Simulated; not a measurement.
# Ga2BiAs: densities and their differences

For Ga2BiAs at its listed geometry, this session asks how the density differs from that of free atoms, which states sit where, where an added electron goes, how the density follows a moved atom, how the functional moves the density and how compression changes the bonding charge.

Program: an electronic-structure code. Level of theory: DFT r2SCAN, scalar-relativistic, plane waves, PAW. These are calculated values, not measurements.

## (1) Starting point

It takes space group P-4m2 (No. 115, tetragonal). The conventional cell has a = 4.300 Å, b = 4.300 Å, c = 6.146 Å, α = 90.00°, β = 90.00°, γ = 90.00°. Around Ga (site symmetry 2mm) lie 2 As at 2.56 Å and 2 Bi at 2.73 Å. Around Bi (site symmetry -4m2) lie 4 Ga at 2.73 Å. As (site symmetry -4m2) is surrounded by 4 Ga at 2.56 Å.

Coordinates:

```xyz
4
Lattice="4.3001 0.0000 0.0000 0.0000 4.3001 0.0000 0.0000 0.0000 6.1459" Properties=species:S:1:pos:R:3 pbc="T T T"
Ga    2.1501    0.0000    4.4603
Ga    0.0000    2.1501    1.6856
Bi    0.0000    0.0000    0.0000
As    2.1501    2.1501    3.0729
```

The structure comes from the Materials Project (structure only).

## (2) Ground state at the listed geometry

File input.yaml:

```yaml
crystal:
  lattice:
    - [4.300141, 0.0, 0.0]
    - [0.0, 4.300141, 0.0]
    - [0.0, 0.0, 6.145861]
  atoms:
    - { symbol: Ga, position: [0.5, 0.0, 0.725736] }
    - { symbol: Ga, position: [0.0, 0.5, 0.274264] }
    - { symbol: Bi, position: [0.0, 0.0, 0.0] }
    - { symbol: As, position: [0.5, 0.5, 0.5] }
basis:
  ecutwfc: 500
  fft_grid_basis: typed
kpoints:
  mp_grid: { grid: [8, 8, 6] }
hamiltonian:
  xc: r2scan
  pseudopotentials: { kind: paw }
scf:
  occupations: { method: gaussian, width: 0.05 }
output:
  forces: true
  stress: true
  eigenvalues: true
  bader: true
  write_density: true
  volumetric_format: npy
  elf: true
```

Command:

```bash
dft run input.yaml --threads 1 --pin off --max-ram 2560MiB --backend cpu --events-out ev --progress --plain --runs-dir out
```

The program printed (excerpt; [...] marks lines left out):

```text
Warning: RAYON_NUM_THREADS=1 ignored (pool sized by the plan → 1); use --threads N
[...]
Pseudopotentials: kind: paw
Pseudopotential: Ga, paw, valence charge 13, recommended cutoff 500 eV (meta_gga), Ga.paw
Pseudopotential: Bi, paw, valence charge 15, recommended cutoff 500 eV (meta_gga), Bi.paw
Pseudopotential: As, paw, valence charge 15, recommended cutoff 500 eV (meta_gga), As.paw
Functional definition: r2SCAN
[...]
Crystal: 4 atoms, lattice volume = 113.644 Å³
Basis set: ecut = 500 eV, 2879 PW (Γ), exchange–correlation on 128×128×180 points (64 copies of the dense FFT grid, shifted against one another)
Bands: 34, of which v1, the nominal top of the filled ones, is band 28 counted from 1 (27 counted from 0)
Symmetry: 8 space group operations
Space group: P-4m2 (ITA 115), of the structure as read, at distance tolerance 4.8e-5 Å
k-points: 60 of 384 (time reversal used)
[...]
SCF iter   1: F=—  HF=-24856.806730 eV  |F-HF|=—  |Δ(HF+E_count)|=         —  Δρ=6.92e-3  dr2=2.25e-2  dr2_τ=5.07e-3  ethr=1.77e-3  ⟨swp⟩=6.4  Hψ=9038  notcnv=0
[...]
SCF iter   8: F=-24856.820537 eV  HF=-24856.820537 eV  |F-HF|=3.19e-8  |Δ(HF+E_count)|=   6.06e-7  Δρ=6.45e-6  dr2=8.74e-8  dr2_τ=4.53e-10  ethr=1.79e-10  ⟨swp⟩=8.2  Hψ=9561  notcnv=0
[...]
SCF converged after 8 iterations
Free energy (F): -24856.820537 eV
[...]
E sigma→0 (E₀):  -24856.820306 eV
Entropy (-TS):   -0.000462 eV (-0.115 meV/atom)
Fermi energy:    7.332036 eV
[...]
--- Forces (eV/Å), atoms counted from 1 ---
  atom   1  Ga     0.00000000    -0.00000000     0.02075116
  atom   2  Ga     0.00000000    -0.00000000    -0.02075116
  atom   3  Bi    -0.00000000     0.00000000     0.00000000
  atom   4  As    -0.00000000     0.00000000     0.00000000
[...]
--- Stress (GPa, compression-positive) ---
       -2.159609       0.000000       0.000000
        0.000000      -2.159609      -0.000000
        0.000000      -0.000000      -2.345521
  P = ⅓ Tr σ = -2.2216 GPa (-22.216 kbar)
--- Band table (eV; the first three rows and the last of 60) ---
[...]
--- Bader charges: 4 sites ---
  site symbol  charge [e]  shift [e]
     0     Ga      0.5010     0.0005
     1     Ga      0.5011     0.0005
     2     Bi     -0.3049     0.0004
     3     As     -0.6972     0.0005
  estimated error of the sums over rays = 3.5e-4 e
```

It took 2.7 min on 1 thread of Arm Neoverse N1, shared host; peak memory 0.61 GiB.

## (3) Density, ELF and deformation density

Density in a lattice plane of the grid's cell (edges 4.30 and 6.15 Å, at 0.000 of the third edge), which holds Ga and Bi.

Ten even steps from ' ' (0.01 e/Å³) to '@' (39.10 e/Å³):
```
....                          ..
                                
                                
                ..              
              ==@@==            
              ==@@==            
                ..              
                                
                                
                                
                                
                                
                                
                                
                                
                                
                                
                                
....                          ..
::....                      ....
```
Columns run along the first of these edges and rows up along the second, over one cell in 16 and 20 even steps from the bottom left corner. Atoms in the plane (fractional): Ga at (0.50, 0.73), Bi at (0.00, 0.00).

ELF in the same plane.

Values, 12 rows by 8 columns:
```
0.17 0.36 0.50 0.53 0.33 0.53 0.50 0.36
0.41 0.46 0.62 0.29 0.19 0.29 0.62 0.46
0.40 0.49 0.37 0.13 0.16 0.13 0.37 0.49
0.14 0.24 0.27 0.19 0.04 0.19 0.27 0.24
0.02 0.07 0.23 0.24 0.24 0.24 0.23 0.07
0.01 0.02 0.08 0.20 0.25 0.20 0.08 0.02
0.02 0.02 0.02 0.05 0.07 0.05 0.02 0.02
0.14 0.09 0.03 0.02 0.02 0.02 0.03 0.09
0.40 0.35 0.17 0.03 0.01 0.03 0.17 0.35
0.41 0.43 0.41 0.13 0.02 0.13 0.41 0.43
0.17 0.39 0.44 0.28 0.06 0.28 0.44 0.39
0.25 0.19 0.43 0.44 0.21 0.44 0.43 0.19
```
Columns run along the first of these edges and rows up along the second, over one cell in 8 and 12 even steps from the bottom left corner. Atoms in the plane (fractional): Ga at (0.50, 0.73), Bi at (0.00, 0.00).

Both are smooth fields of the valence electrons: close to the nuclei they are not physical.

The highest ELF values outside the cores: 0.79 on the As–Ga line, 1.2 Å from As; 0.64 on the Ga–Bi line, 1.3 Å from Ga.

The reference for the deformation density is the superposition of neutral spherical atoms (taken from a run stopped after its first cycle, not shown).

Deformation density: the crystal less neutral atoms. These are valence pseudo-densities (PAW): inside the atomic spheres they are not the true ones.

Deformation density in a lattice plane of the grid's cell (edges 4.30 and 6.15 Å, at 0.000 of the third edge), which holds Ga and Bi.

Ten even steps from '0' (-67.96 × 10⁻³ e/Å³) to '9' (413.48 × 10⁻³ e/Å³):
```
1101222111222101
0002332111233200
0123331000133321
1122220000022221
1112100393001211
1111100494001111
1111000000000111
1111000000000111
1111100000001111
1111111111111111
1111111111111111
1111111111111111
1111111111111111
1111111111111111
1111111111111111
1111111111111111
0111111111111111
0111111111111111
1111111111111111
1111111111111111
```
Columns run along the first of these edges and rows up along the second, over one cell in 16 and 20 even steps from the bottom left corner. Atoms in the plane (fractional): Ga at (0.50, 0.73), Bi at (0.00, 0.00).

**Where does charge go when the atoms form this crystal?**

As–Ga (2.56 Å): Δρ is +0.12 e/Å³ at the midpoint, with a peak of 0.12 e/Å³ 1.2 Å from As: a build-up of bond charge, the mark of a shared pair. Bi–Ga (2.73 Å): Δρ is +0.1 e/Å³ at the midpoint, where it peaks: charge gathers in the bond, as in covalent bonding. In all about 0.24 e an atom is rearranged against the free atoms. Bader charges: Ga +0.50, Bi −0.30 and As −0.70 e.

## (4) Densities by energy window

The windows are set from the levels of the base run, in eV from its Fermi level.

input.yaml, as its differences from that of step 2:

```diff
@@ -20,9 +20,28 @@
   occupations: { method: gaussian, width: 0.05 }
+  n_extra_bands: 6
 output:
   forces: true
-  stress: true
+  stress: false
   eigenvalues: true
-  bader: true
-  write_density: true
+  bader: false
+  write_density: false
   volumetric_format: npy
-  elf: true
+  band_densities:
+    - { e_range: [-0.25, 0.25] }
+    - { e_range: [-1.2, 0.0] }
+    - { e_range: [0.0, 1.2] }
+    - { e_range: [-6.95, -4.62] }
+    - { e_range: [-4.62, -2.31] }
+    - { e_range: [-12.85, -10.63] }
+    - { e_range: [-15.69, -15.5] }
+  dos:
+    e_range: [-30, 8]
+    de: 0.02
+    method: { smearing: { sigma: 0.03, scheme: gaussian } }
+    projected: { site_lists: { As: [As], Bi: [Bi], Ga: [Ga] } }
+checkpoint:
+  read: start.run
+  write: ck
+  compress: false
+  write_wavefunctions: false
+  write_every: 100000
```

Command:

```bash
dft run input.yaml --threads 1 --pin off --max-ram 2560MiB --backend cpu --events-out ev --progress --plain --runs-dir out
```

The program printed (excerpt; [...] marks lines left out):

```text
Warning: RAYON_NUM_THREADS=1 ignored (pool sized by the plan → 1); use --threads N
scf.n_extra_bands = 6 over 28 filled bands (N_el = 56.0): the run solves 34 bands
[...]
[... 5 set-up lines as earlier in the session ...]
[...]
Crystal: 4 atoms, lattice volume = 113.644 Å³
Basis set: ecut = 500 eV, 2879 PW (Γ), exchange–correlation on 128×128×180 points (64 copies of the dense FFT grid, shifted against one another)
Bands: 34, of which v1, the nominal top of the filled ones, is band 28 counted from 1 (27 counted from 0)
[... 1 set-up line as earlier in the session ...]
[...]
--- Forces (eV/Å), atoms counted from 1 ---
  atom   1  Ga     0.00000000    -0.00000000     0.02075087
  atom   2  Ga     0.00000000    -0.00000000    -0.02075087
  atom   3  Bi    -0.00000000     0.00000000     0.00000000
  atom   4  As    -0.00000000     0.00000000     0.00000000
[...]
--- Band table (eV; the first three rows and the last of 60) ---
[...]
--- Band densities, each state counted as filled ---
  window                                       electrons  max residual (eV)  cut levels
  e_range: [-0.25, 0.25]                        0.062500             1.5e-6           0
  e_range: [-1.2, 0]                            1.239583             2.4e-6           0
  e_range: [0, 1.2]                             0.703125             2.8e-4           0
  e_range: [-6.95, -4.62]                       3.578125             2.3e-6           0
  e_range: [-4.62, -2.31]                       4.552083             2.3e-6           0
  e_range: [-12.85, -10.63]                     4.000000             2.3e-6           0
  e_range: [-15.69, -15.5]                     20.000000             2.3e-6           0
```

Wall time 73 s (1 thread of Arm Neoverse N1, shared host); peak memory 0.6 GiB.

```
window (eV from the Fermi level)                                        what it holds  electrons a cell                        main Löwdin character
             −15.69 to −15.50 eV  a separate group of bands (semicore or deep states)             20.00                            Ga 3d (over 95 %)
               −12.8 to −10.6 eV                            a separate group of bands              4.00  Bi 6s (35 %), As 4s (35 %) and Ga 4p (20 %)
                 −7.0 to −4.6 eV         the lower third of the occupied valence band              3.58  Ga 4s (45 %), As 4p (25 %) and Bi 6p (15 %)
                 −4.6 to −2.3 eV        the middle third of the occupied valence band              4.55  As 4p (35 %), Ga 4p (35 %) and Bi 6p (20 %)
                  −1.2 to 0.0 eV         the filled states just under the Fermi level              1.24  Bi 6p (50 %), Ga 4p (30 %) and As 4p (20 %)
               −0.25 to +0.25 eV                        the states at the Fermi level              0.06  Bi 6p (45 %), Ga 4p (25 %) and As 4p (20 %)
                  0.0 to +1.2 eV           the empty states just over the Fermi level              0.70  Ga 4s (30 %), Ga 4p (25 %) and As 4p (20 %)
```

Density of the states at the Fermi level, scaled to one electron a cell, in a lattice plane of the grid's cell (edges 4.30 and 6.15 Å, at 0.000 of the third edge), which holds Ga and Bi.

Ten even steps from '0' (0 × 10⁻³ per Å³) to '9' (44.73 × 10⁻³ per Å³):
```
4317973101379713
2138973101379831
0146763101367641
0024653222356420
0013442232244310
0002343101343200
0001233222332100
0000112222211000
0000001111100000
0000000000000000
0000000000000000
0000000000000000
0000000000000000
0000000000000000
0000000000000000
0011100000001110
0023211000112320
2235531000135532
4426852000258624
5616963000369616
```
Columns run along the first of these edges and rows up along the second, over one cell in 16 and 20 even steps from the bottom left corner. Atoms in the plane (fractional): Ga at (0.50, 0.73), Bi at (0.00, 0.00).

Löwdin projections on the PAW files' atomic orbitals give Bi 6p (45 %), Ga 4p (25 %) and As 4p (20 %). In space (atomic cells sized by Bader volumes) the density divides as Bi about 50 %, Ga about 25 % and As about 20 %. 

## (5) Adding 0.25 electron a cell

A uniform background keeps the cell neutral, and the atoms stay fixed.

input.yaml, as its differences from that of step 2:

```diff
@@ -10,2 +10,3 @@
     - { symbol: As, position: [0.5, 0.5, 0.5] }
+total_charge: -0.25
 basis:
@@ -27,2 +28 @@
   volumetric_format: npy
-  elf: true
```

Command:

```bash
dft run input.yaml --threads 1 --pin off --max-ram 2560MiB --backend cpu --events-out ev --progress --plain --runs-dir out
```

The program printed (excerpt; [...] marks lines left out):

```text
Warning: RAYON_NUM_THREADS=1 ignored (pool sized by the plan → 1); use --threads N
[...]
[... 5 set-up lines as earlier in the session ...]
[...]
Crystal: 4 atoms, lattice volume = 113.644 Å³
Basis set: ecut = 500 eV, 2879 PW (Γ), exchange–correlation on 128×128×180 points (64 copies of the dense FFT grid, shifted against one another)
Bands: 34, of which v1, the nominal top of the filled ones, is band 28 counted from 1 (27 counted from 0)
[... 2 set-up lines as earlier in the session ...]
k-points: 60 of 384 (time reversal used)
[...]
SCF converged after 8 iterations
Free energy (F): -24854.865606 eV
[...]
E sigma→0 (E₀):  -24854.865237 eV
Entropy (-TS):   -0.000737 eV (-0.184 meV/atom)
Fermi energy:    8.004877 eV
[...]
--- Forces (eV/Å), atoms counted from 1 ---
  atom   1  Ga    -0.00000000     0.00000000    -0.08660908
  atom   2  Ga    -0.00000000     0.00000000     0.08660908
  atom   3  Bi    -0.00000000     0.00000000     0.00000000
  atom   4  As     0.00000000    -0.00000000    -0.00000000
[...]
--- Stress (GPa, compression-positive) ---
       -1.426503       0.000000       0.000000
        0.000000      -1.426503      -0.000000
        0.000000      -0.000000      -1.870261
  P = ⅓ Tr σ = -1.5744 GPa (-15.744 kbar)
--- Band table (eV; the first three rows and the last of 60) ---
[...]
--- Bader charges: 4 sites ---
  site symbol  charge [e]  shift [e]
     0     Ga      0.4299     0.0004
     1     Ga      0.4299     0.0004
     2     Bi     -0.3693     0.0003
     3     As     -0.7404     0.0005
  estimated error of the sums over rays = 4.0e-4 e
```

It took 2.5 min on 1 thread of Arm Neoverse N1, shared host; peak memory 0.61 GiB.

Change of density for each electron added.

Density after less before, for each carrier, in a lattice plane of the grid's cell (edges 4.30 and 6.15 Å, at 0.000 of the third edge), which holds Ga and Bi.

Ten even steps from ' ' (-150.98 × 10⁻³ per Å³) to '@' (35.81 × 10⁻³ per Å³):
```
%%%%%%%%%%%%%%%%%%%%%%%%%%%%%%%%
%%%%%%%%%%%%%%%%%%%%%%%%%%%%%%%%
%%%%%%%%%%%%%%%%@@%%%%%%%%%%%%%%
%%%%%%%%%%%%@@@@%%@@@@%%%%%%%%%%
%%%%%%%%%%@@@@**::**@@@@%%%%%%%%
%%%%%%%%@@@@@@++  ++@@@@@@%%%%%%
%%%%%%%%@@@@@@@@%%@@@@@@@@%%%%%%
%%%%%%%%@@@@@@@@@@@@@@@@@@%%%%%%
%%%%%%%%%%@@@@@@@@@@@@@@%%%%%%%%
%%%%%%%%%%%%%%@@@@@@%%%%%%%%%%%%
%%%%%%%%%%%%%%%%%%%%%%%%%%%%%%%%
%%%%%%%%%%%%%%%%%%%%%%%%%%%%%%%%
%%%%%%%%%%%%%%%%%%%%%%%%%%%%%%%%
%%%%%%%%%%%%%%%%%%%%%%%%%%%%%%%%
%%%%%%%%%%%%%%%%%%%%%%%%%%%%%%%%
%%%%%%%%%%%%%%%%%%%%%%%%%%%%%%%%
%%%%%%%%%%%%%%%%%%%%%%%%%%%%%%%%
%%%%%%%%%%%%%%%%%%%%%%%%%%%%%%%%
%%%%%%%%@@%%%%%%%%%%%%%%@@%%%%%%
##%%%%%%%%%%%%%%%%%%%%%%%%%%%%%%
```
Columns run along the first of these edges and rows up along the second, over one cell in 16 and 20 even steps from the bottom left corner. Atoms in the plane (fractional): Ga at (0.50, 0.73), Bi at (0.00, 0.00).

**Describe the change of density.**

- In space (atomic cells sized by Bader volumes, not orbital character) the change of density that the added electron brings, screening included, divides as Ga about 40 %, Bi about 30 % and As about 30 %; this need not match the band edge's orbital character.
- Outside the cores it is densest at the edge of the As core regions.
- There is almost no counter-flow of charge.

## (6) Moving Bi3 by 0.10 Å

The shift is (0.038, 0.041, 0.083) Å; all periodic copies of the atom move with it.

input.yaml, as its differences from that of step 2:

```diff
@@ -8,3 +8,3 @@
     - { symbol: Ga, position: [0.0, 0.5, 0.274264] }
-    - { symbol: Bi, position: [0.0, 0.0, 0.0] }
+    - { symbol: Bi, position: [0.0088776769, 0.0095086284, 0.0134871576] }
     - { symbol: As, position: [0.5, 0.5, 0.5] }
@@ -27,2 +27 @@
   volumetric_format: npy
-  elf: true
```

Command:

```bash
dft run input.yaml --threads 1 --pin off --max-ram 2560MiB --backend cpu --events-out ev --progress --plain --runs-dir out
```

The program printed (excerpt; [...] marks lines left out):

```text
Warning: RAYON_NUM_THREADS=1 ignored (pool sized by the plan → 1); use --threads N
[...]
[... 5 set-up lines as earlier in the session ...]
[...]
Crystal: 4 atoms, lattice volume = 113.644 Å³
Basis set: ecut = 500 eV, 2879 PW (Γ), exchange–correlation on 128×128×180 points (64 copies of the dense FFT grid, shifted against one another)
Bands: 34, of which v1, the nominal top of the filled ones, is band 28 counted from 1 (27 counted from 0)
Symmetry: 1 space group operations
Space group: P1 (ITA 1), of the structure as read, at distance tolerance 4.8e-5 Å
k-points: 196 of 384 (time reversal used)
[...]
SCF converged after 7 iterations
Free energy (F): -24856.779719 eV
[...]
E sigma→0 (E₀):  -24856.779617 eV
Entropy (-TS):   -0.000203 eV (-0.051 meV/atom)
Fermi energy:    7.424180 eV
[...]
--- Forces (eV/Å), atoms counted from 1 ---
  atom   1  Ga     0.20407636     0.03345332     0.28479615
  atom   2  Ga     0.01459727     0.32092362     0.30880944
  atom   3  Bi    -0.23038827    -0.36570054    -0.71843867
  atom   4  As     0.01171186     0.01132627     0.12482570
[...]
--- Stress (GPa, compression-positive) ---
       -2.754984      -0.021195      -0.286054
       -0.021195      -1.288007       0.475365
       -0.286054       0.475365      -2.244091
  P = ⅓ Tr σ = -2.0957 GPa (-20.957 kbar)
--- Band table (eV; the first three rows and the last of 196) ---
[...]
--- Bader charges: 4 sites ---
  site symbol  charge [e]  shift [e]
     0     Ga      0.4968     0.0004
     1     Ga      0.5046     0.0005
     2     Bi     -0.3056     0.0003
     3     As     -0.6959     0.0005
  estimated error of the sums over rays = 4.2e-4 e
```

Wall time 5.9 min (1 thread of Arm Neoverse N1, shared host); peak memory 0.98 GiB.

Change of the density less the rigid motion of the neutral atom's own density.

About 0.07 e is rearranged in the cell. The largest gain outside the cores, 0.02 e/Å³, lies at the edge of the Bi core regions, and the largest loss, 0.02 e/Å³, at the edge of the Bi core regions.

The force on it changes by 0.83 eV/Å along the move, against it: a stiffness of about 8.3 eV/Å² for this sublattice shift.

[end of part 1 of 2]
